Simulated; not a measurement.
# BeHBr (singlet): PBE, r2SCAN, PBE0, B3LYP, r2SCANh over a scan of the distance Br1–Be2, cc-pVTZ, part 2 of 3

Gaussian basis; cc-pVTZ, all electrons in the functionals. Earlier steps stand in the parts before.

**15. PBE0, 1.957 Å**

Contents of in.yaml:

```yaml
crystal:
  periodic: [false, false, false]
  atoms:
    - {symbol: Br, position_ang: [0.000000, 0.000000, 1.748400]}
    - {symbol: Be, position_ang: [0.000000, 0.000000, -0.208800]}
    - {symbol: H, position_ang: [0.000000, 0.000000, -1.539600]}
basis:
  gaussian: {orbitals: cc-pVTZ}
hamiltonian: {xc: {name: PBE0}}
output: {forces: true, orbitals: {seedname: orbitals}}
```

On the command line:

```sh
> dft run in.yaml --threads 1 --pin off --events-out ev --progress --plain --max-ram 2393MiB
```

What it wrote, cut to the lines that bear on the results:

```text
Functional definition: PBE0
  name "PBE0"
  cite "Adamo & Barone, J. Chem. Phys. 110, 6158 (1999) doi:10.1063/1.478522"
  cite "Perdew, Burke & Ernzerhof, Phys. Rev. Lett. 77, 3865 (1996) doi:10.1103/PhysRevLett.77.3865"
  parent pbe
[...]
635 factors; their error is unknown
[...]
mean field -70457.75101459 eV, -2589.2745918074 hartree, gradient 2.1e-5 eV, S^2 0.000000; 0 other end points of the search recorded, 0 dependent functions left out
[...]
reference -70457.75104071 eV, -2589.2745927671 hartree; 20, 20 occupied and 67, 67 virtual orbitals, 635 factors
Total energy: -70457.75104071 eV, -2589.2745927671 hartree
Atom 0 at     0.000000     0.000000     1.748400 Å, force     0.000000    -0.000000    -0.137278 eV/Å
Atom 1 at     0.000000     0.000000    -0.208800 Å, force    -0.000000    -0.000000     0.076515 eV/Å
Atom 2 at     0.000000     0.000000    -1.539600 Å, force     0.000000     0.000000     0.060763 eV/Å
Dipole moment:     0.000000     0.000000    -0.068837 e Å
```

It took 0.99 s on 1 thread of Intel Xeon 6975P-C, shared host.

The fields below are evaluated on a grid from the run's orbitals.

Frontier orbitals at PBE0/cc-pVTZ, with the share of their density that lies nearest to each atom:

| orbital | energy (eV) | lies on |
| --- | --- | --- |
| HOMO | -9.00 | Br1 92 %; Be2 8 % |
| LUMO | -0.68 | Be2 59 %; H3 27 %; Br1 14 % |

ELF in a plane through or near 3 of the atoms.

Values, 10 rows by 14 columns:
```
0.00 0.00 0.00 0.00 0.00 0.00 0.00 0.00 0.01 0.03 0.03 0.01 0.00 0.00
0.00 0.00 0.00 0.01 0.16 0.16 0.03 0.06 0.19 0.31 0.35 0.18 0.03 0.00
0.00 0.00 0.01 0.38 0.87 0.72 0.16 0.19 0.48 0.63 0.67 0.47 0.14 0.00
0.00 0.00 0.30 0.98 1.00 0.99 0.43 0.41 0.76 0.80 0.85 0.75 0.36 0.02
0.00 0.00 0.72 1.00 1.00 1.00 0.15 0.22 0.82 0.24 0.25 0.80 0.51 0.03
0.00 0.00 0.79 1.00 1.00 0.99 0.50 0.31 0.79 0.54 0.55 0.77 0.53 0.04
0.00 0.00 0.55 1.00 1.00 1.00 0.30 0.35 0.82 0.47 0.54 0.80 0.45 0.02
0.00 0.00 0.08 0.84 0.99 0.94 0.31 0.31 0.65 0.76 0.80 0.64 0.25 0.01
0.00 0.00 0.00 0.18 0.65 0.53 0.10 0.14 0.38 0.53 0.57 0.38 0.09 0.00
0.00 0.00 0.00 0.00 0.01 0.02 0.01 0.02 0.06 0.12 0.13 0.05 0.00 0.00
```
The map spans 8.7 Å across and 5.2 Å up, centred on the molecule. Atoms in the plane (x, y in Å): Br1 (1.7, 0.0), Be2 (-0.2, 0.0), H3 (-1.5, 0.0).

log10 of the density (e/Å³) in the same plane.

Values, 10 rows by 14 columns:
```
-4.0 -4.0 -4.0 -3.9 -3.5 -3.3 -3.2 -3.0 -2.8 -2.7 -2.7 -3.0 -3.5 -4.0
-4.0 -4.0 -3.6 -3.1 -2.6 -2.4 -2.4 -2.2 -2.0 -1.8 -1.8 -2.2 -2.7 -3.6
-4.0 -4.0 -3.1 -2.5 -2.0 -1.8 -1.8 -1.7 -1.3 -1.1 -1.1 -1.5 -2.2 -3.2
-4.0 -3.6 -2.6 -1.8 -1.2 -0.9 -1.1 -1.0 -0.6 -0.2 -0.3 -0.8 -1.6 -2.7
-4.0 -3.4 -2.2 -1.3 -0.4 -0.2 -0.1 -0.4 -0.1  0.8  0.6 -0.3 -1.2 -2.5
-4.0 -3.3 -2.1 -1.2 -0.2  0.0  0.6  0.1  0.0  1.4  1.2 -0.2 -1.2 -2.5
-4.0 -3.5 -2.3 -1.5 -0.8 -0.5 -0.8 -0.7 -0.3  0.1  0.1 -0.5 -1.4 -2.6
-4.0 -3.8 -2.8 -2.1 -1.6 -1.3 -1.4 -1.3 -1.0 -0.6 -0.7 -1.2 -1.9 -2.9
-4.0 -4.0 -3.3 -2.7 -2.2 -2.0 -2.0 -1.8 -1.5 -1.3 -1.4 -1.8 -2.4 -3.3
-4.0 -4.0 -4.0 -3.5 -3.1 -2.9 -2.8 -2.6 -2.4 -2.3 -2.3 -2.6 -3.1 -3.9
```
The map spans 8.7 Å across and 5.2 Å up, centred on the molecule. Atoms in the plane (x, y in Å): Br1 (1.7, 0.0), Be2 (-0.2, 0.0), H3 (-1.5, 0.0).

On the surface of density 0.002 e/bohr³ the electrostatic potential runs from -0.29 to 2.16 V.

**16. PBE0, 2.116 Å**

Contents of in.yaml:

```yaml
crystal:
  periodic: [false, false, false]
  atoms:
    - {symbol: Br, position_ang: [0.000000, 0.000000, 1.854267]}
    - {symbol: Be, position_ang: [0.000000, 0.000000, -0.261733]}
    - {symbol: H, position_ang: [0.000000, 0.000000, -1.592533]}
basis:
  gaussian: {orbitals: cc-pVTZ}
hamiltonian: {xc: {name: PBE0}}
output: {forces: true, orbitals: {seedname: orbitals}}
```

Launched as before.

What it wrote, cut to the lines that bear on the results:

```text
Functional definition: PBE0
  name "PBE0"
  cite "Adamo & Barone, J. Chem. Phys. 110, 6158 (1999) doi:10.1063/1.478522"
  cite "Perdew, Burke & Ernzerhof, Phys. Rev. Lett. 77, 3865 (1996) doi:10.1103/PhysRevLett.77.3865"
  parent pbe
[...]
635 factors; their error is unknown
[...]
mean field -70457.56902406 eV, -2589.2679037786 hartree, gradient 3.3e-5 eV, S^2 0.000000; 0 other end points of the search recorded, 0 dependent functions left out
[...]
reference -70457.56905049 eV, -2589.2679047497 hartree; 20, 20 occupied and 67, 67 virtual orbitals, 635 factors
Total energy: -70457.56905049 eV, -2589.2679047497 hartree
Atom 0 at     0.000000     0.000000     1.854267 Å, force    -0.000000    -0.000000    -1.945810 eV/Å
Atom 1 at     0.000000     0.000000    -0.261733 Å, force     0.000000     0.000000     1.871071 eV/Å
Atom 2 at     0.000000     0.000000    -1.592533 Å, force    -0.000000    -0.000000     0.074739 eV/Å
Dipole moment:    -0.000000     0.000000    -0.204894 e Å
```

Wall time 0.9 s (1 thread of Intel Xeon 6975P-C, shared host).

From 1.957 Å: +0.182 eV.

The fields below are evaluated on a grid from the run's orbitals.

Frontier orbitals at PBE0/cc-pVTZ, with the share of their density that lies nearest to each atom:

| orbital | energy (eV) | lies on |
| --- | --- | --- |
| HOMO | -8.67 | Br1 94 % |
| LUMO | -0.93 | Be2 61 %; H3 26 %; Br1 13 % |

ELF in a plane through or near 3 of the atoms.

Values, 10 rows by 14 columns:
```
0.00 0.00 0.00 0.00 0.00 0.00 0.00 0.00 0.01 0.03 0.04 0.01 0.00 0.00
0.00 0.00 0.00 0.02 0.17 0.15 0.03 0.06 0.18 0.33 0.37 0.19 0.03 0.00
0.00 0.00 0.01 0.44 0.87 0.69 0.14 0.18 0.44 0.64 0.69 0.47 0.13 0.00
0.00 0.00 0.16 0.99 1.00 0.99 0.35 0.42 0.73 0.80 0.84 0.74 0.34 0.02
0.00 0.00 0.58 1.00 1.00 0.99 0.17 0.22 0.84 0.29 0.35 0.80 0.47 0.03
0.00 0.00 0.68 1.00 1.00 0.96 0.71 0.26 0.85 0.68 0.66 0.78 0.49 0.03
0.00 0.00 0.37 1.00 1.00 0.99 0.21 0.40 0.81 0.44 0.45 0.80 0.42 0.02
0.00 0.00 0.04 0.90 0.99 0.93 0.27 0.30 0.61 0.77 0.82 0.63 0.24 0.01
0.00 0.00 0.00 0.22 0.66 0.50 0.09 0.13 0.35 0.55 0.60 0.37 0.09 0.00
0.00 0.00 0.00 0.00 0.01 0.02 0.01 0.02 0.06 0.14 0.15 0.05 0.01 0.00
```
The map spans 8.9 Å across and 5.2 Å up, centred on the molecule. Atoms in the plane (x, y in Å): Br1 (1.9, 0.0), Be2 (-0.3, 0.0), H3 (-1.6, 0.0).

On the surface of density 0.002 e/bohr³ the electrostatic potential runs from -0.37 V near Br1 to 2.49 V near Be2.

**17. PBE0, 2.723 Å**

Contents of in.yaml:

```yaml
crystal:
  periodic: [false, false, false]
  atoms:
    - {symbol: Br, position_ang: [0.000000, 0.000000, 2.258933]}
    - {symbol: Be, position_ang: [0.000000, 0.000000, -0.464067]}
    - {symbol: H, position_ang: [0.000000, 0.000000, -1.794867]}
basis:
  gaussian: {orbitals: cc-pVTZ}
hamiltonian: {xc: {name: PBE0}}
output: {orbitals: {seedname: orbitals}}
```

Same command.

What it wrote, cut to the lines that bear on the results:

```text
Functional definition: PBE0
  name "PBE0"
  cite "Adamo & Barone, J. Chem. Phys. 110, 6158 (1999) doi:10.1063/1.478522"
  cite "Perdew, Burke & Ernzerhof, Phys. Rev. Lett. 77, 3865 (1996) doi:10.1103/PhysRevLett.77.3865"
  parent pbe
[...]
635 factors; their error is unknown
[...]
mean field -70455.79608370 eV, -2589.2027494223 hartree, gradient 3.6e-5 eV, S^2 0.000000; 0 other end points of the search recorded, 0 dependent functions left out
reference -70455.79611185 eV, -2589.2027504568 hartree; 20, 20 occupied and 67, 67 virtual orbitals, 635 factors
Total energy: -70455.79611185 eV, -2589.2027504568 hartree
```

Wall time 0.69 s (1 thread of Intel Xeon 6975P-C, shared host).

From 1.957 Å: +1.955 eV.

**18. PBE0, 3.559 Å**

Contents of in.yaml:

```yaml
crystal:
  periodic: [false, false, false]
  atoms:
    - {symbol: Br, position_ang: [0.000000, 0.000000, 2.816267]}
    - {symbol: Be, position_ang: [0.000000, 0.000000, -0.742733]}
    - {symbol: H, position_ang: [0.000000, 0.000000, -2.073533]}
basis:
  gaussian: {orbitals: cc-pVTZ}
magnetization: {spin_polarized: true, initial_magnetization: 0}
hamiltonian: {xc: {name: PBE0}}
output: {forces: true, orbitals: {seedname: orbitals}}
```

Same command.

What it wrote, cut to the lines that bear on the results:

```text
Functional definition: PBE0
  name "PBE0"
  cite "Adamo & Barone, J. Chem. Phys. 110, 6158 (1999) doi:10.1063/1.478522"
  cite "Perdew, Burke & Ernzerhof, Phys. Rev. Lett. 77, 3865 (1996) doi:10.1103/PhysRevLett.77.3865"
  parent pbe
[...]
635 factors; their error is unknown
[...]
mean field -70453.73116825 eV, -2589.1268651791 hartree, gradient 1.9e-5 eV, S^2 0.209523; 4 other end points of the search recorded, 0 dependent functions left out
[...]
reference -70453.73119867 eV, -2589.1268662968 hartree; 20, 20 occupied and 67, 67 virtual orbitals, 635 factors
Total energy: -70453.73119867 eV, -2589.1268662968 hartree
Atom 0 at     0.000000     0.000000     2.816267 Å, force    -0.000000    -0.000000    -1.611740 eV/Å
Atom 1 at     0.000000     0.000000    -0.742733 Å, force     0.000000    -0.000000     1.540917 eV/Å
Atom 2 at     0.000000     0.000000    -2.073533 Å, force    -0.000000     0.000000     0.070823 eV/Å
Dipole moment:    -0.000000     0.000000    -1.199630 e Å
```

Run time: 3.2 s. Hardware: 1 thread of Intel Xeon 6975P-C, shared host.

From the report: ⟨S²⟩ of the determinant 0.210 (pure singlet: 0.00).

From 1.957 Å: +4.020 eV.

**19. PBE0, 5.374 Å**

Contents of in.yaml:

```yaml
crystal:
  periodic: [false, false, false]
  atoms:
    - {symbol: Br, position_ang: [0.000000, 0.000000, 4.026267]}
    - {symbol: Be, position_ang: [0.000000, 0.000000, -1.347733]}
    - {symbol: H, position_ang: [0.000000, 0.000000, -2.678533]}
basis:
  gaussian: {orbitals: cc-pVTZ}
magnetization: {spin_polarized: true, initial_magnetization: 0}
hamiltonian: {xc: {name: PBE0}}
output: {forces: true, orbitals: {seedname: orbitals}}
```

Same command.

What it wrote, cut to the lines that bear on the results:

```text
Functional definition: PBE0
  name "PBE0"
  cite "Adamo & Barone, J. Chem. Phys. 110, 6158 (1999) doi:10.1063/1.478522"
  cite "Perdew, Burke & Ernzerhof, Phys. Rev. Lett. 77, 3865 (1996) doi:10.1103/PhysRevLett.77.3865"
  parent pbe
[...]
635 factors; their error is unknown
[...]
mean field -70452.70283604 eV, -2589.0890746674 hartree, gradient 7.0e-9 eV, S^2 0.821792; 8 other end points of the search recorded, 0 dependent functions left out
[...]
reference -70452.70287179 eV, -2589.0890759810 hartree; 20, 20 occupied and 67, 67 virtual orbitals, 635 factors
Total energy: -70452.70287179 eV, -2589.0890759810 hartree
Atom 0 at     0.000000     0.000000     4.026267 Å, force    -0.000000    -0.000000    -0.132967 eV/Å
Atom 1 at     0.000000     0.000000    -1.347733 Å, force     0.000000     0.000000     0.297340 eV/Å
Atom 2 at     0.000000     0.000000    -2.678533 Å, force    -0.000000    -0.000000    -0.164373 eV/Å
Dipole moment:    -0.000000     0.000000    -0.788260 e Å
```

Wall time 12 s (1 thread of Intel Xeon 6975P-C, shared host).

From the report: ⟨S²⟩ of the determinant 0.822 (pure singlet: 0.00). The determinant is far from a pure spin state, so its energy mixes those of several spin states (harmless only where they are near-degenerate, as at dissociation).

From 1.957 Å: +5.048 eV.

**20. B3LYP, 1.764 Å**

Contents of in.yaml:

```yaml
crystal:
  periodic: [false, false, false]
  atoms:
    - {symbol: Br, position_ang: [0.000000, 0.000000, 1.619600]}
    - {symbol: Be, position_ang: [0.000000, 0.000000, -0.144400]}
    - {symbol: H, position_ang: [0.000000, 0.000000, -1.475200]}
basis:
  gaussian: {orbitals: cc-pVTZ}
hamiltonian: {xc: {name: B3LYP}}
```

Launched as before.

What it wrote, cut to the lines that bear on the results:

```text
Functional definition: B3LYP
  name "B3LYP"
  cite "Stephens, Devlin, Chabalowski & Frisch, J. Phys. Chem. 98, 11623 (1994) doi:10.1021/j100096a001"
  cite "Becke, Phys. Rev. A 38, 3098 (1988) doi:10.1103/PhysRevA.38.3098"
  cite "Lee, Yang & Parr, Phys. Rev. B 37, 785 (1988) doi:10.1103/PhysRevB.37.785"
  cite "Vosko, Wilk & Nusair, Can. J. Phys. 58, 1200 (1980) doi:10.1139/p80-159"
[...]
626 factors; their error is unknown
[...]
mean field -70467.40001359 eV, -2589.6291859801 hartree, gradient 3.5e-5 eV, S^2 0.000000; 0 other end points of the search recorded, 0 dependent functions left out
reference -70467.40021770 eV, -2589.6291934812 hartree; 20, 20 occupied and 67, 67 virtual orbitals, 626 factors
Total energy: -70467.40021770 eV, -2589.6291934812 hartree
```

Wall time 0.69 s (1 thread of Intel Xeon 6975P-C, shared host).

**21. B3LYP, 1.957 Å**

Contents of in.yaml:

```yaml
crystal:
  periodic: [false, false, false]
  atoms:
    - {symbol: Br, position_ang: [0.000000, 0.000000, 1.748400]}
    - {symbol: Be, position_ang: [0.000000, 0.000000, -0.208800]}
    - {symbol: H, position_ang: [0.000000, 0.000000, -1.539600]}
basis:
  gaussian: {orbitals: cc-pVTZ}
hamiltonian: {xc: {name: B3LYP}}
```

The command is unchanged.

What it wrote, cut to the lines that bear on the results:

```text
Functional definition: B3LYP
  name "B3LYP"
  cite "Stephens, Devlin, Chabalowski & Frisch, J. Phys. Chem. 98, 11623 (1994) doi:10.1021/j100096a001"
  cite "Becke, Phys. Rev. A 38, 3098 (1988) doi:10.1103/PhysRevA.38.3098"
  cite "Lee, Yang & Parr, Phys. Rev. B 37, 785 (1988) doi:10.1103/PhysRevB.37.785"
  cite "Vosko, Wilk & Nusair, Can. J. Phys. 58, 1200 (1980) doi:10.1139/p80-159"
[...]
626 factors; their error is unknown
[...]
mean field -70467.77267445 eV, -2589.6428810140 hartree, gradient 4.5e-5 eV, S^2 0.000000; 0 other end points of the search recorded, 0 dependent functions left out
reference -70467.77288060 eV, -2589.6428885902 hartree; 20, 20 occupied and 67, 67 virtual orbitals, 626 factors
Total energy: -70467.77288060 eV, -2589.6428885902 hartree
```

Wall time 0.9 s (1 thread of Intel Xeon 6975P-C, shared host).

**22. B3LYP, 2.116 Å**

Contents of in.yaml:

```yaml
crystal:
  periodic: [false, false, false]
  atoms:
    - {symbol: Br, position_ang: [0.000000, 0.000000, 1.854267]}
    - {symbol: Be, position_ang: [0.000000, 0.000000, -0.261733]}
    - {symbol: H, position_ang: [0.000000, 0.000000, -1.592533]}
basis:
  gaussian: {orbitals: cc-pVTZ}
hamiltonian: {xc: {name: B3LYP}}
```

Same command.

What it wrote, cut to the lines that bear on the results:

```text
Functional definition: B3LYP
  name "B3LYP"
  cite "Stephens, Devlin, Chabalowski & Frisch, J. Phys. Chem. 98, 11623 (1994) doi:10.1021/j100096a001"
  cite "Becke, Phys. Rev. A 38, 3098 (1988) doi:10.1103/PhysRevA.38.3098"
  cite "Lee, Yang & Parr, Phys. Rev. B 37, 785 (1988) doi:10.1103/PhysRevB.37.785"
  cite "Vosko, Wilk & Nusair, Can. J. Phys. 58, 1200 (1980) doi:10.1139/p80-159"
[...]
626 factors; their error is unknown
[...]
mean field -70467.60165356 eV, -2589.6365961126 hartree, gradient 4.6e-5 eV, S^2 0.000000; 0 other end points of the search recorded, 0 dependent functions left out
reference -70467.60186185 eV, -2589.6366037667 hartree; 20, 20 occupied and 67, 67 virtual orbitals, 626 factors
Total energy: -70467.60186185 eV, -2589.6366037667 hartree
```

Run time: 0.72 s. Hardware: 1 thread of Intel Xeon 6975P-C, shared host.

From 1.957 Å: +0.171 eV.

**23. B3LYP, 2.723 Å**

Contents of in.yaml:

```yaml
crystal:
  periodic: [false, false, false]
  atoms:
    - {symbol: Br, position_ang: [0.000000, 0.000000, 2.258933]}
    - {symbol: Be, position_ang: [0.000000, 0.000000, -0.464067]}
    - {symbol: H, position_ang: [0.000000, 0.000000, -1.794867]}
basis:
  gaussian: {orbitals: cc-pVTZ}
hamiltonian: {xc: {name: B3LYP}}
```

Same command.

What it wrote, cut to the lines that bear on the results:

```text
Functional definition: B3LYP
  name "B3LYP"
  cite "Stephens, Devlin, Chabalowski & Frisch, J. Phys. Chem. 98, 11623 (1994) doi:10.1021/j100096a001"
  cite "Becke, Phys. Rev. A 38, 3098 (1988) doi:10.1103/PhysRevA.38.3098"
  cite "Lee, Yang & Parr, Phys. Rev. B 37, 785 (1988) doi:10.1103/PhysRevB.37.785"
  cite "Vosko, Wilk & Nusair, Can. J. Phys. 58, 1200 (1980) doi:10.1139/p80-159"
[...]
626 factors; their error is unknown
[...]
mean field -70465.88470821 eV, -2589.5734995346 hartree, gradient 4.7e-5 eV, S^2 0.000000; 0 other end points of the search recorded, 0 dependent functions left out
reference -70465.88492528 eV, -2589.5735075117 hartree; 20, 20 occupied and 67, 67 virtual orbitals, 626 factors
Total energy: -70465.88492528 eV, -2589.5735075117 hartree
```

It took 0.78 s on 1 thread of Intel Xeon 6975P-C, shared host.

From 1.957 Å: +1.888 eV.

**24. B3LYP, 3.559 Å**

Contents of in.yaml:

```yaml
crystal:
  periodic: [false, false, false]
  atoms:
    - {symbol: Br, position_ang: [0.000000, 0.000000, 2.816267]}
    - {symbol: Be, position_ang: [0.000000, 0.000000, -0.742733]}
    - {symbol: H, position_ang: [0.000000, 0.000000, -2.073533]}
basis:
  gaussian: {orbitals: cc-pVTZ}
magnetization: {spin_polarized: true, initial_magnetization: 0}
hamiltonian: {xc: {name: B3LYP}}
```

Launched as before.

What it wrote, cut to the lines that bear on the results:

```text
Functional definition: B3LYP
  name "B3LYP"
  cite "Stephens, Devlin, Chabalowski & Frisch, J. Phys. Chem. 98, 11623 (1994) doi:10.1021/j100096a001"
  cite "Becke, Phys. Rev. A 38, 3098 (1988) doi:10.1103/PhysRevA.38.3098"
  cite "Lee, Yang & Parr, Phys. Rev. B 37, 785 (1988) doi:10.1103/PhysRevB.37.785"
  cite "Vosko, Wilk & Nusair, Can. J. Phys. 58, 1200 (1980) doi:10.1139/p80-159"
[...]
626 factors; their error is unknown
[...]
mean field -70463.88860005 eV, -2589.5001439128 hartree, gradient 1.2e-5 eV, S^2 0.132432; 4 other end points of the search recorded, 0 dependent functions left out
reference -70463.88882803 eV, -2589.5001522910 hartree; 20, 20 occupied and 67, 67 virtual orbitals, 626 factors
Total energy: -70463.88882803 eV, -2589.5001522910 hartree
```

It took 4.4 s on 1 thread of Intel Xeon 6975P-C, shared host.

From the report: ⟨S²⟩ of the determinant 0.132 (pure singlet: 0.00).

From 1.957 Å: +3.884 eV.

**25. B3LYP, 5.374 Å**

Contents of in.yaml:

```yaml
crystal:
  periodic: [false, false, false]
  atoms:
    - {symbol: Br, position_ang: [0.000000, 0.000000, 4.026267]}
    - {symbol: Be, position_ang: [0.000000, 0.000000, -1.347733]}
    - {symbol: H, position_ang: [0.000000, 0.000000, -2.678533]}
basis:
  gaussian: {orbitals: cc-pVTZ}
magnetization: {spin_polarized: true, initial_magnetization: 0}
hamiltonian: {xc: {name: B3LYP}}
```

Same command.

What it wrote, cut to the lines that bear on the results:

```text
Functional definition: B3LYP
  name "B3LYP"
  cite "Stephens, Devlin, Chabalowski & Frisch, J. Phys. Chem. 98, 11623 (1994) doi:10.1021/j100096a001"
  cite "Becke, Phys. Rev. A 38, 3098 (1988) doi:10.1103/PhysRevA.38.3098"
  cite "Lee, Yang & Parr, Phys. Rev. B 37, 785 (1988) doi:10.1103/PhysRevB.37.785"
  cite "Vosko, Wilk & Nusair, Can. J. Phys. 58, 1200 (1980) doi:10.1139/p80-159"
[...]
626 factors; their error is unknown
[...]
mean field -70462.86147400 eV, -2589.4623977266 hartree, gradient 9.6e-6 eV, S^2 0.773556; 9 other end points of the search recorded, 0 dependent functions left out
reference -70462.86173639 eV, -2589.4624073692 hartree; 20, 20 occupied and 67, 67 virtual orbitals, 626 factors
Total energy: -70462.86173639 eV, -2589.4624073692 hartree
```

It took 12 s on 1 thread of Intel Xeon 6975P-C, shared host.

From the report: ⟨S²⟩ of the determinant 0.774 (pure singlet: 0.00). The determinant is far from a pure spin state, so its energy mixes those of several spin states (harmless only where they are near-degenerate, as at dissociation).

From 1.957 Å: +4.911 eV.

**26. r2SCANh, 1.764 Å**

Contents of in.yaml:

```yaml
crystal:
  periodic: [false, false, false]
  atoms:
    - {symbol: Br, position_ang: [0.000000, 0.000000, 1.619600]}
    - {symbol: Be, position_ang: [0.000000, 0.000000, -0.144400]}
    - {symbol: H, position_ang: [0.000000, 0.000000, -1.475200]}
basis:
  gaussian: {orbitals: cc-pVTZ}
hamiltonian: {xc: {name: r2SCANh}}
```

Same command.

What it wrote, cut to the lines that bear on the results:

```text
Functional definition: r2SCANh
  name "r2SCANh"
  cite "Bursch, Neugebauer, Ehlert & Grimme, J. Chem. Phys. 156, 134105 (2022) doi:10.1063/5.0086040"
  cite "Furness, Kaplan, Ning, Perdew & Sun, J. Phys. Chem. Lett. 11, 8208 (2020) doi:10.1021/acs.jpclett.0c02405"
  cite "Furness, Kaplan, Ning, Perdew & Sun, J. Phys. Chem. Lett. 11, 9248 (2020) doi:10.1021/acs.jpclett.0c03077"
  parent r2scan
[...]
604 factors; their error is unknown
[...]
mean field -70465.54311399 eV, -2589.5609461785 hartree, gradient 3.8e-5 eV, S^2 0.000000; 0 other end points of the search recorded, 0 dependent functions left out
reference -70465.54312363 eV, -2589.5609465328 hartree; 20, 20 occupied and 67, 67 virtual orbitals, 604 factors
Total energy: -70465.54312363 eV, -2589.5609465328 hartree
```

It took 1.2 s on 1 thread of Intel Xeon 6975P-C, shared host.

**27. r2SCANh, 1.957 Å**

Contents of in.yaml:

```yaml
crystal:
  periodic: [false, false, false]
  atoms:
    - {symbol: Br, position_ang: [0.000000, 0.000000, 1.748400]}
    - {symbol: Be, position_ang: [0.000000, 0.000000, -0.208800]}
    - {symbol: H, position_ang: [0.000000, 0.000000, -1.539600]}
basis:
  gaussian: {orbitals: cc-pVTZ}
hamiltonian: {xc: {name: r2SCANh}}
```

Launched as before.

What it wrote, cut to the lines that bear on the results:

```text
Functional definition: r2SCANh
  name "r2SCANh"
  cite "Bursch, Neugebauer, Ehlert & Grimme, J. Chem. Phys. 156, 134105 (2022) doi:10.1063/5.0086040"
  cite "Furness, Kaplan, Ning, Perdew & Sun, J. Phys. Chem. Lett. 11, 8208 (2020) doi:10.1021/acs.jpclett.0c02405"
  cite "Furness, Kaplan, Ning, Perdew & Sun, J. Phys. Chem. Lett. 11, 9248 (2020) doi:10.1021/acs.jpclett.0c03077"
  parent r2scan
[...]
604 factors; their error is unknown
[...]
mean field -70465.91330491 eV, -2589.5745504439 hartree, gradient 1.3e-5 eV, S^2 0.000000; 0 other end points of the search recorded, 0 dependent functions left out
reference -70465.91331457 eV, -2589.5745507991 hartree; 20, 20 occupied and 67, 67 virtual orbitals, 604 factors
Total energy: -70465.91331457 eV, -2589.5745507991 hartree
```

Wall time 1.3 s (1 thread of Intel Xeon 6975P-C, shared host).

(Part 2 of 3 ends here.)
